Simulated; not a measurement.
# GaH− (doublet): one geometry, many settings at distance Ga1–H2 = 3.221 Å

What do other methods and options give for GaH− (doublet) at this geometry, and how long do they take?

Program: an electronic-structure code, Gaussian basis. Level of theory: the settings change from run to run. These are calculated values, not measurements.

13 further runs of the same task are left out: 11 that didn't finish, 2 set aside as unsound or not needed.

## 1. The geometry

The geometry derives from a PBE0/def2-TZVPD stationary point (not a proven minimum). One bond is set to the value named and the two fragments are kept rigid. No spin-orbit coupling is included. The filled d shell of Ga may be among the frozen orbitals whatever the setting's name suggests; the logs give the count.

2 atoms, charge -1, spin multiplicity 2.

Atoms are counted from 1 here; the program's logs count them from 0.

No contacts short enough for the rule that draws bonds.

## 2. NEVPT4(SD)(1,3)/def2-mTZVP

The input, in.yaml:

```yaml
crystal:
  periodic: [false, false, false]
  atoms:
    - {symbol: Ga, position_ang: [0.000000, 0.000000, 0.000000]}
    - {symbol: H, position_ang: [0.000000, 0.000000, 3.221000]}
basis:
  gaussian: {orbitals: def2-mTZVP, fitting: {mean_field: def2-universal-jkfit}}
total_charge: -1
magnetization: {spin_polarized: false, initial_magnetization: 1}
correlation: {method: fic_nevpt4_sd, electrons: valence, active_space: {window: {electrons: 1, orbitals: 3}}}
```

Launch:

```console
dft run in.yaml --threads 1 --pin off --events-out ev --progress --plain --max-ram 2393MiB
```

Output:

```text
Functional definition: HF
  name "HF"
  cite "Fock, Z. Phys. 61, 126 (1930) doi:10.1007/BF01340294"
  parent pbe
  exchange = exact_x
  correlation = 0
284 factors; integrals over basis functions are off by at most 1.3e0 eV
mean field evaluation 1: about -52346.1977 eV, gradient 1.2e1 eV
mean field evaluation 2: about -52347.0209 eV, gradient 8.7e0 eV
mean field evaluation 4: about -52347.1031 eV, gradient 3.9e-1 eV
mean field evaluation 8: about -52346.9241 eV, gradient 3.3e0 eV
mean field evaluation 16: about -52347.0223 eV, gradient 9.3e-1 eV
mean field -52347.10489445 eV, -1923.7206227290 hartree, gradient 9.6e-7 eV, S^2 0.750000; 6 other end points of the search recorded, 0 dependent functions left out
reference -52347.10489445 eV, -1923.7206227290 hartree; 17, 16 occupied and 22, 23 virtual orbitals, 284 factors
state -52347.10489445 eV, -1923.7206227290 hartree
state -52347.10489445 eV, -1923.7206227290 hartree; corrected -52352.20016897 eV, -1923.9078706140 hartree
WARN: 2 active orbitals are nearly empty or full. The corrections depend on them more than the energy does, and are more stable in an active space without them
Total energy: -52352.20016897 eV, -1923.9078706140 hartree
```

Run time: 0.84 s. Hardware: 1 thread of Arm Neoverse V2, shared host.

From the report: 1 determinant; active occupations 1.00, 0.00, 0.00. The report marks this result as in doubt.

## 3. CASSCF(3,5)/def2-mTZVP

The input, in.yaml:

```yaml
crystal:
  periodic: [false, false, false]
  atoms:
    - {symbol: Ga, position_ang: [0.000000, 0.000000, 0.000000]}
    - {symbol: H, position_ang: [0.000000, 0.000000, 3.221000]}
basis:
  gaussian: {orbitals: def2-mTZVP}
total_charge: -1
magnetization: {spin_polarized: false, initial_magnetization: 1}
correlation: {active_space: {window: {electrons: 3, orbitals: 5}}}
output: {forces: true}
```

Launched as before.

Output, cut to the lines that bear on the results:

```text
Functional definition: HF
  name "HF"
  cite "Fock, Z. Phys. 61, 126 (1930) doi:10.1007/BF01340294"
  parent pbe
[...]
366 factors; integrals over basis functions are off by at most 2.7e-4 eV
[...]
mean field -52347.10606682 eV, -1923.7206658127 hartree, gradient 2.1e-6 eV, S^2 0.750000; 6 other end points of the search recorded, 0 dependent functions left out
reference -52347.10606682 eV, -1923.7206658127 hartree; 17, 16 occupied and 22, 23 virtual orbitals, 366 factors
state -52347.84762955 eV, -1923.7479177404 hartree
[...]
Total energy: -52347.84762955 eV, -1923.7479177404 hartree
Atom 0 at     0.000000     0.000000     0.000000 Å, force     0.000000    -0.000000     0.695570 eV/Å
Atom 1 at     0.000000     0.000000     3.221000 Å, force    -0.000000     0.000000    -0.695570 eV/Å
Dipole moment:    -0.000000     0.000000    -2.149020 e Å
```

Wall time 4 s (1 thread of Arm Neoverse V2, shared host).

From the report: 50 determinants; active occupations 1.93, 0.99, 0.05, 0.02, 0.01.

## 4. CCSD on ROHF/def2-mTZVP

Edit in.yaml of step 3 so:

```diff
@@ -9,3 +9,4 @@
 magnetization: {spin_polarized: false, initial_magnetization: 1}
-correlation: {active_space: {window: {electrons: 3, orbitals: 5}}}
-output: {forces: true}
+hamiltonian: {pseudopotentials: {relativity: scalar}}
+correlation: {method: ccsd, electrons: all}
+scf: {lower_state_search: off}
```

Same command.

Output, cut to the lines that bear on the results:

```text
Functional definition: HF
  name "HF"
  cite "Fock, Z. Phys. 61, 126 (1930) doi:10.1007/BF01340294"
  parent pbe
[...]
366 factors; integrals over basis functions are off by at most 2.7e-4 eV
[...]
mean field -52757.41020831 eV, -1938.7990648983 hartree, gradient 1.7e-6 eV, S^2 0.750000; 0 other end points of the search recorded, 0 dependent functions left out
reference -52757.41020831 eV, -1938.7990648983 hartree; 17, 16 occupied and 22, 23 virtual orbitals, 366 factors
second order -8.53897938 eV of doubles, -0.04535653 eV of singles
cycle   1  -7.73717423 eV  change    8.5e-1 eV  update   1.2e-1
[...]
cycle  15  -8.44406049 eV  change    2.7e-5 eV  update   5.6e-6
Total energy: -52765.85426880 eV, -1939.1093783978 hartree
Relativity: scalar
Checks for a lower state left out: stability, starts, cluster_reference, orbital_swaps, neighbouring_geometries, increment
```

Run time: 1 s. Hardware: 1 thread of Arm Neoverse V2, shared host.

From the report: correlation -8.4441 eV; T1 0.027; largest double amplitude 0.16.

## 5. BCCD/aug-cc-pVDZ

The input, in.yaml:

```yaml
crystal:
  periodic: [false, false, false]
  atoms:
    - {symbol: Ga, position_ang: [0.000000, 0.000000, 0.000000]}
    - {symbol: H, position_ang: [0.000000, 0.000000, 3.221000]}
basis:
  gaussian: {orbitals: aug-cc-pVDZ, point_charges: [{charge: 0.50, position_ang: [4.674, -0.984, 0.878]}]}
total_charge: -1
magnetization: {spin_polarized: false, initial_magnetization: 1}
hamiltonian: {xc: {name: B3LYP}}
correlation: {method: bccd, electrons: outside_noble_gas}
```

Launched as before.

Output, cut to the lines that bear on the results:

```text
Functional definition: B3LYP
  name "B3LYP"
  cite "Stephens, Devlin, Chabalowski & Frisch, J. Phys. Chem. 98, 11623 (1994) doi:10.1021/j100096a001"
  cite "Becke, Phys. Rev. A 38, 3098 (1988) doi:10.1103/PhysRevA.38.3098"
  cite "Lee, Yang & Parr, Phys. Rev. B 37, 785 (1988) doi:10.1103/PhysRevB.37.785"
  cite "Vosko, Wilk & Nusair, Can. J. Phys. 58, 1200 (1980) doi:10.1139/p80-159"
[...]
493 factors; integrals over basis functions are off by at most 6.0e-4 eV
[...]
mean field -52394.35179896 eV, -1925.4569144447 hartree, gradient 3.5e-6 eV, S^2 0.750000; 7 other end points of the search recorded, 0 dependent functions left out
unrestricted determinant -52348.36081963 eV, -1923.7667771282 hartree, S^2 1.3511
14 core orbitals not correlated: weight in the atoms' cores, before any rotation towards them, 1.000 or more for the frozen orbitals, at most 0.000 for the correlated occupied ones
reference -52347.70099372 eV, -1923.7425289733 hartree; 3, 2 occupied and 28, 29 virtual orbitals, 493 factors
second order -1.84480747 eV of doubles, -0.20594162 eV of singles
cycle   1  -2.40631809 eV  change   -3.7e-1 eV  update   1.0e-1
[...]
cycle  19  -2.65554284 eV  change   -1.3e-6 eV  update   4.7e-6
Total energy: -52350.35653656 eV, -1923.8401183726 hartree
```

It took 4.2 s on 1 thread of Arm Neoverse V2, shared host.

From the report: correlation -2.6555 eV; largest double amplitude 0.08.

## 6. HF/def2-SVP

The input, in.yaml:

```yaml
crystal:
  periodic: [false, false, false]
  atoms:
    - {symbol: Ga, position_ang: [0.000000, 0.000000, 0.000000]}
    - {symbol: H, position_ang: [0.000000, 0.000000, 3.221000]}
basis:
  gaussian: {orbitals: def2-SVP}
total_charge: -1
magnetization: {spin_polarized: false, initial_magnetization: 1}
hamiltonian: {xc: hf}
output: {forces: true, orbitals: {seedname: orbitals}}
```

Launched as before.

Output, cut to the lines that bear on the results:

```text
Functional definition: HF
  name "HF"
  cite "Fock, Z. Phys. 61, 126 (1930) doi:10.1007/BF01340294"
  parent pbe
[...]
372 factors; integrals over basis functions are off by at most 2.7e-4 eV
[...]
mean field -52340.13350449 eV, -1923.4644288735 hartree, gradient 5.9e-5 eV, S^2 0.750000; 0 other end points of the search recorded, 0 dependent functions left out
[...]
reference -52340.13350449 eV, -1923.4644288735 hartree; 17, 16 occupied and 20, 21 virtual orbitals, 372 factors
Total energy: -52340.13350449 eV, -1923.4644288735 hartree
Atom 0 at     0.000000     0.000000     0.000000 Å, force    -0.000000    -0.000000     0.845289 eV/Å
Atom 1 at     0.000000     0.000000     3.221000 Å, force     0.000000     0.000000    -0.845289 eV/Å
Dipole moment:    -0.000000     0.000000    -1.938294 e Å
```

Run time: 0.27 s. Hardware: 1 thread of Arm Neoverse V2, shared host.

## 7. NEVPT4(SD)(5,7)/6-31G

The input, in.yaml:

```yaml
crystal:
  periodic: [false, false, false]
  atoms:
    - {symbol: Ga, position_ang: [0.000000, 0.000000, 0.000000]}
    - {symbol: H, position_ang: [0.000000, 0.000000, 3.221000]}
basis:
  gaussian: {orbitals: 6-31G, point_charges: [{charge: -0.50, position_ang: [4.910, 0.083, -0.579]}]}
total_charge: -1
magnetization: {spin_polarized: false, initial_magnetization: 1}
correlation: {method: fic_nevpt4_sd, electrons: outside_noble_gas, active_space: {window: {electrons: 5, orbitals: 7}, states: [{multiplicity: 2, weights: [1, 1, 1]}, {multiplicity: 4, weights: [1]}], root: 2}}
accuracy: high
```

Same command.

Output, cut to the lines that bear on the results:

```text
Functional definition: HF
  name "HF"
  cite "Fock, Z. Phys. 61, 126 (1930) doi:10.1007/BF01340294"
  parent pbe
[...]
431 factors; integrals over basis functions are off by at most 6.4e-9 eV
[...]
mean field -52336.75323274 eV, -1923.3402061778 hartree, gradient 1.6e-8 eV, S^2 0.750000; 6 other end points of the search recorded, 0 dependent functions left out
reference -52336.75323274 eV, -1923.3402061778 hartree; 17, 16 occupied and 14, 15 virtual orbitals, 431 factors
state -52337.95746081 eV, -1923.3844607430 hartree
state -52337.80715792 eV, -1923.3789372136 hartree
state -52336.81217371 eV, -1923.3423722185 hartree
state -52337.95746081 eV, -1923.3844607430 hartree; corrected -52338.30496050 eV, -1923.3972311212 hartree
state -52337.80715792 eV, -1923.3789372136 hartree; corrected -52338.15716563 eV, -1923.3917997597 hartree
state -52336.81217371 eV, -1923.3423722185 hartree; corrected -52337.14127290 eV, -1923.3544663904 hartree
state -52336.88433890 eV, -1923.3450242401 hartree
state -52336.88433890 eV, -1923.3450242401 hartree; corrected -52337.21811016 eV, -1923.3572901079 hartree
Total energy: -52337.14127290 eV, -1923.3544663904 hartree
```

Wall time 5.5 s (1 thread of Arm Neoverse V2, shared host).

From the report: 735 determinants; active occupations (of the averaged states) 1.95, 1.36, 0.76, 0.76, 0.16, 0.01, 0.01.

## 8. BCCD(T) on ROHF/aug-cc-pVDZ

The input, in.yaml:

```yaml
crystal:
  periodic: [false, false, false]
  atoms:
    - {symbol: Ga, position_ang: [0.000000, 0.000000, 0.000000]}
    - {symbol: H, position_ang: [0.000000, 0.000000, 3.221000]}
basis:
  gaussian: {orbitals: aug-cc-pVDZ}
total_charge: -1
magnetization: {spin_polarized: false, initial_magnetization: 1}
correlation: {method: bccd_t, electrons: outside_noble_gas}
scf: {omitted_lower_state_checks: [cluster_reference]}
```

Same command.

Output, cut to the lines that bear on the results:

```text
Functional definition: HF
  name "HF"
  cite "Fock, Z. Phys. 61, 126 (1930) doi:10.1007/BF01340294"
  parent pbe
[...]
493 factors; integrals over basis functions are off by at most 6.0e-4 eV
[...]
mean field -52346.59729462 eV, -1923.7019687794 hartree, gradient 4.6e-6 eV, S^2 0.750000; 12 other end points of the search recorded, 0 dependent functions left out
14 core orbitals not correlated: weight in the atoms' cores, before any rotation towards them, 1.000 or more for the frozen orbitals, at most 0.000 for the correlated occupied ones
reference -52346.59729462 eV, -1923.7019687794 hartree; 3, 2 occupied and 28, 29 virtual orbitals, 493 factors
second order -1.63782240 eV of doubles, -0.04107701 eV of singles
cycle   1  -2.14093975 eV  change   -4.6e-1 eV  update   8.2e-2
[...]
cycle  18  -2.39322864 eV  change   -1.8e-7 eV  update   2.6e-6
perturbative correction -0.06945034 eV, -0.0025522529 hartree
Total energy: -52349.05997361 eV, -1923.7924705627 hartree
Checks for a lower state left out: cluster_reference
```

Wall time 1.8 s (1 thread of Arm Neoverse V2, shared host).

From the report: correlation -2.4627 eV; largest double amplitude 0.09.

## 9. CCSD/aug-cc-pVDZ

The input, in.yaml:

```yaml
crystal:
  periodic: [false, false, false]
  atoms:
    - {symbol: Ga, position_ang: [0.000000, 0.000000, 0.000000]}
    - {symbol: H, position_ang: [0.000000, 0.000000, 3.221000]}
basis:
  gaussian: {orbitals: aug-cc-pVDZ}
total_charge: -1
magnetization: {spin_polarized: true, initial_magnetization: 1}
hamiltonian: {xc: {name: B3LYP}}
correlation: {method: ccsd, electrons: all, diis_vectors: 12}
```

Launched as before.

Output, cut to the lines that bear on the results:

```text
Functional definition: B3LYP
  name "B3LYP"
  cite "Stephens, Devlin, Chabalowski & Frisch, J. Phys. Chem. 98, 11623 (1994) doi:10.1021/j100096a001"
  cite "Becke, Phys. Rev. A 38, 3098 (1988) doi:10.1103/PhysRevA.38.3098"
  cite "Lee, Yang & Parr, Phys. Rev. B 37, 785 (1988) doi:10.1103/PhysRevB.37.785"
  cite "Vosko, Wilk & Nusair, Can. J. Phys. 58, 1200 (1980) doi:10.1139/p80-159"
[...]
493 factors; integrals over basis functions are off by at most 6.0e-4 eV
[...]
mean field -52392.77760753 eV, -1925.3990639766 hartree, gradient 5.2e-6 eV, S^2 0.763071; 16 other end points of the search recorded, 0 dependent functions left out
reference -52346.21971984 eV, -1923.6880931620 hartree; 17, 16 occupied and 28, 29 virtual orbitals, 493 factors
second order -2.63475441 eV of doubles, -0.36451005 eV of singles
cycle   1  -3.14463864 eV  change   -1.6e-1 eV  update   9.4e-2
[...]
cycle  13  -3.43813983 eV  change    6.7e-7 eV  update   2.2e-5
Total energy: -52349.65785967 eV, -1923.8144424703 hartree
```

Wall time 9.5 s (1 thread of Arm Neoverse V2, shared host).

From the report: ⟨S²⟩ of the determinant 0.763 (pure doublet: 0.75); correlation -3.4381 eV; T1 0.014; largest double amplitude 0.09. The orbitals are Kohn-Sham ones, so correlation energy and T1 don't compare with those on Hartree-Fock orbitals.

## 10. CCSDT(Q) on ROHF/cc-pVTZ-DK

The input, in.yaml:

```yaml
crystal:
  periodic: [false, false, false]
  atoms:
    - {symbol: Ga, position_ang: [0.000000, 0.000000, 0.000000]}
    - {symbol: H, position_ang: [0.000000, 0.000000, 3.221000]}
basis:
  gaussian: {orbitals: cc-pVTZ-DK}
total_charge: -1
magnetization: {spin_polarized: false, initial_magnetization: 1}
correlation: {method: ccsdt_q, electrons: outside_noble_gas}
scf: {omitted_lower_state_checks: [cluster_reference]}
output: {forces: true}
```

The command is unchanged.

Output, cut to the lines that bear on the results:

```text
Functional definition: HF
  name "HF"
  cite "Fock, Z. Phys. 61, 126 (1930) doi:10.1007/BF01340294"
  parent pbe
[...]
574 factors; integrals over basis functions are off by at most 1.8e-7 eV
[...]
mean field -52863.13997603 eV, -1942.6845621960 hartree, gradient 2.1e-6 eV, S^2 0.750000; 9 other end points of the search recorded, 0 dependent functions left out
14 core orbitals not correlated: weight in the atoms' cores, before any rotation towards them, 1.000 or more for the frozen orbitals, at most 0.000 for the correlated occupied ones
reference -52863.13997603 eV, -1942.6845621960 hartree; 3, 2 occupied and 40, 41 virtual orbitals, 574 factors
second order -1.73593251 eV of doubles, -0.04632843 eV of singles
cycle   1  -2.14931871 eV  change   -3.7e-1 eV  update   8.1e-2
[...]
cycle  21  -2.50761148 eV  change    1.5e-8 eV  update   4.5e-7
perturbative correction -0.00298112 eV, -0.0001095543 hartree
[...]
Total energy: -52865.65056864 eV, -1942.7768247726 hartree
Relativity: scalar
Atom 0 at     0.000000     0.000000     0.000000 Å, force     0.000000     0.000000     0.807448 eV/Å
Atom 1 at     0.000000     0.000000     3.221000 Å, force     0.000000     0.000000    -0.807448 eV/Å
Dipole moment:     0.000000    -0.000000    -1.546858 e Å
Checks for a lower state left out: cluster_reference
```

It took 46 s on 1 thread of Arm Neoverse V2, shared host; peak memory 1 GiB.

From the report: correlation -2.5106 eV; T1 0.057; largest double amplitude 0.15.

## 11. The runs in one table

Where basis and cores are those of an earlier FCI/aug-cc-pVDZ run (-52349.0956 eV), and the state is the same kind, the miss against it is given. † marks a result that the program doubts.

```csv
level,correlated,functions,energy (eV),from FCI (meV),time
"NEVPT4(SD)(1,3)/def2-mTZVP †",valence,39,-52352.2002,,0.84 s
"CASSCF(3,5)/def2-mTZVP",,39,-52347.8476,,4 s
CCSD on ROHF/def2-mTZVP (relativity set),all,39,-52765.8543,,1 s
"BCCD/aug-cc-pVDZ (beside a point charge, on B3LYP orbitals)",outside noble gas,45,-52350.3565,,4.2 s
HF/def2-SVP,,37,-52340.1335,,0.27 s
"NEVPT4(SD)(5,7)/6-31G (excited root 2 of an average, beside a point charge)",outside noble gas,31,-52337.1413,,5.5 s
BCCD(T) on ROHF/aug-cc-pVDZ,outside noble gas,45,-52349.0600,35.6,1.8 s
CCSD/aug-cc-pVDZ (on B3LYP orbitals),all,45,-52349.6579,,9.5 s
CCSDT(Q) on ROHF/cc-pVTZ-DK,outside noble gas,57,-52865.6506,,46 s
```

## 12. Results

| quantity | value |
| --- | --- |
| runs | 9 |
| quickest | HF/def2-SVP, 0.27 s |
| slowest | CCSDT(Q) on ROHF/cc-pVTZ-DK, 46 s |

What this shows: Total energies in different bases, with other cores or another treatment of relativity can't be set against each other. CCSDT(Q) on ROHF/cc-pVTZ-DK took 170 times as long as HF/def2-SVP; the jobs differ in more than the method.
